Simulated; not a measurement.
A first try at relaxations under a series of pressures of LiGa₃, space group Pm-3m, using the program through its Python package.

The script, `liga3.py`:
```python
import dft as az
from ase import Atoms
import numpy as np

def edges_and_angles(cell):
    cell = np.asarray(cell)
    a, b, c = np.linalg.norm(cell, axis=1)
    cosines = cell[1] @ cell[2] / (b * c), cell[0] @ cell[2] / (a * c), cell[0] @ cell[1] / (a * b)
    return (a, b, c, *np.degrees(np.arccos(cosines)))

atoms = Atoms(
    ["Li", "Ga", "Ga", "Ga"],
    scaled_positions=[
        (0.0, 0.0, 0.0),
        (0.5, 0.0, 0.5),
        (0.0, 0.5, 0.5),
        (0.5, 0.5, 0.0),
    ],
    cell=[
        (4.071548, 0.0, 0.0),
        (0.0, 4.071548, 0.0),
        (0.0, 0.0, 4.071548),
    ],
    pbc=True,
)
liga3 = az.Crystal.from_ase(atoms)

calculation = liga3.calculation()
calculation = calculation.occupations("fixed")
calculation = calculation.kpoints(6, 6, 6)
calculation = calculation.functional("pbesol")
calculation = calculation.basis(420)
calculation = calculation.pseudopotentials("paw")
calculation = calculation.scf(max_iterations=70)

rows = []
for pressure in [-2, 0, 2, 5, 10]:
    out = calculation.relax(cell=True, pressure=pressure, force_tolerance=0.005, max_steps=30).run(threads=1)
    cell = out.lattice.cell_ang
    n_atoms = len(out.lattice.sites)
    volume = abs(np.linalg.det(cell)) / n_atoms
    enthalpy = out.report["free_energy_ev"] / n_atoms + pressure * volume / 160.21766
    rows.append((pressure, volume, enthalpy, *edges_and_angles(cell)))
    print(f"{pressure} GPa done: {volume:.4f} A^3/atom")

print(" P (GPa)  V (A^3/atom)  H (eV/atom)     a       b       c")
for row in rows:
    print("{:8.1f} {:12.4f} {:14.5f} {:7.4f} {:7.4f} {:7.4f}".format(*row[:6]))
p, v = np.array([row[0] for row in rows], float), np.array([row[1] for row in rows])
print("mean bulk modulus between rows (GPa):", np.round(-np.diff(p) / np.diff(np.log(v)), 1))
```

```console
$ python liga3.py
RunWarning: iter 1: σ=0 fill of 21 bands saw a band overlap (occupied 11.0458 eV > unoccupied 5.4691 eV) — on an unconverged iterate often a transient of an unconverged empty band; one that stands at the close is told there (band_overlap_at_count); if the run [...]
RunWarning: a fill by count may have filled part of one level: at k-index 16 the highest filled band, 6.683099 eV, and the lowest empty band, 6.683099 eV, stand 1.776e-15 eV apart, within the solve's uncertainty, 6.325e-6 eV. If they are one level, whatever [...]
RunWarning: the bands overlap at the fill by count (21 filled at each k-point of a channel): the highest filled level, 10.460676 eV at k-index 9, stands 5.4024 eV over the lowest empty one, 5.058250 eV at k-index 19, so that a fill of the lowest levels lies [...]
-2 GPa done: 17.7295 A^3/atom
0 GPa done: 16.7588 A^3/atom
2 GPa done: 16.0798 A^3/atom
5 GPa done: 15.2516 A^3/atom
RunWarning: this SCF's forces and stress, whichever it reports, may be less accurate than they should be. Ahead of them the orbitals were solved, by the loop's own last solve, its closing phase or the close (the residual-converged pass), until each band's [...]
10 GPa done: 14.3072 A^3/atom
 P (GPa)  V (A^3/atom)  H (eV/atom)     a       b       c
    -2.0      17.7295    -2858.26356  4.1392  4.1392  4.1392
     0.0      16.7588    -2858.04902  4.0623  4.0623  4.0623
     2.0      16.0798    -2857.84415  4.0066  4.0066  4.0066
     5.0      15.2516    -2857.55132  3.9366  3.9366  3.9366
    10.0      14.3072    -2857.09121  3.8536  3.8536  3.8536
mean bulk modulus between rows (GPa): [35.5 48.4 56.7 78.2]
```
(Warnings from the package without file and line, shortened, repeats left out.)

No error stopped it. What is wrong with the input all the same?

The fault: fixed occupations, though the bands overlap at this level of theory. Mended:

```diff
--- before
+++ after
@@ -28,3 +28,3 @@
 calculation = liga3.calculation()
-calculation = calculation.occupations("fixed")
+calculation = calculation.occupations(az.OccupationsMethod.GAUSSIAN, width=0.1)
 calculation = calculation.kpoints(6, 6, 6)
```

The mended script runs so:

```console
$ python liga3.py
-2 GPa done: 16.7446 A^3/atom
0 GPa done: 16.0724 A^3/atom
2 GPa done: 15.5535 A^3/atom
5 GPa done: 14.8991 A^3/atom
10 GPa done: 13.9505 A^3/atom
 P (GPa)  V (A^3/atom)  H (eV/atom)     a       b       c
    -2.0      16.7446    -2858.52743  4.0611  4.0611  4.0611
     0.0      16.0724    -2858.32285  4.0060  4.0060  4.0060
     2.0      15.5535    -2858.12557  3.9624  3.9624  3.9624
     5.0      14.8991    -2857.84066  3.9061  3.9061  3.9061
    10.0      13.9505    -2857.39135  3.8213  3.8213  3.8213
mean bulk modulus between rows (GPa): [48.8 60.9 69.8 76. ]
```

Reading the output:
- Absolute energies stand on the zero of these potentials, so only differences at equal settings mean something.
- At a fixed pressure a relaxation lowers the enthalpy F + PV, while F alone can rise.
- For a metal this k-point mesh is coarse: on a finer one energies can move by several to tens of meV an atom and pressures by half a GPa or more, differences at one mesh by less.
- This cell is a computed structure, which may not be the phase found in nature.
- Symmetry holds the cell in this phase, whether or not it is the stable one at each pressure.
- It ran for 47 s on 1 thread of Arm Neoverse V1 (shared host), peak memory 0.43 GiB.
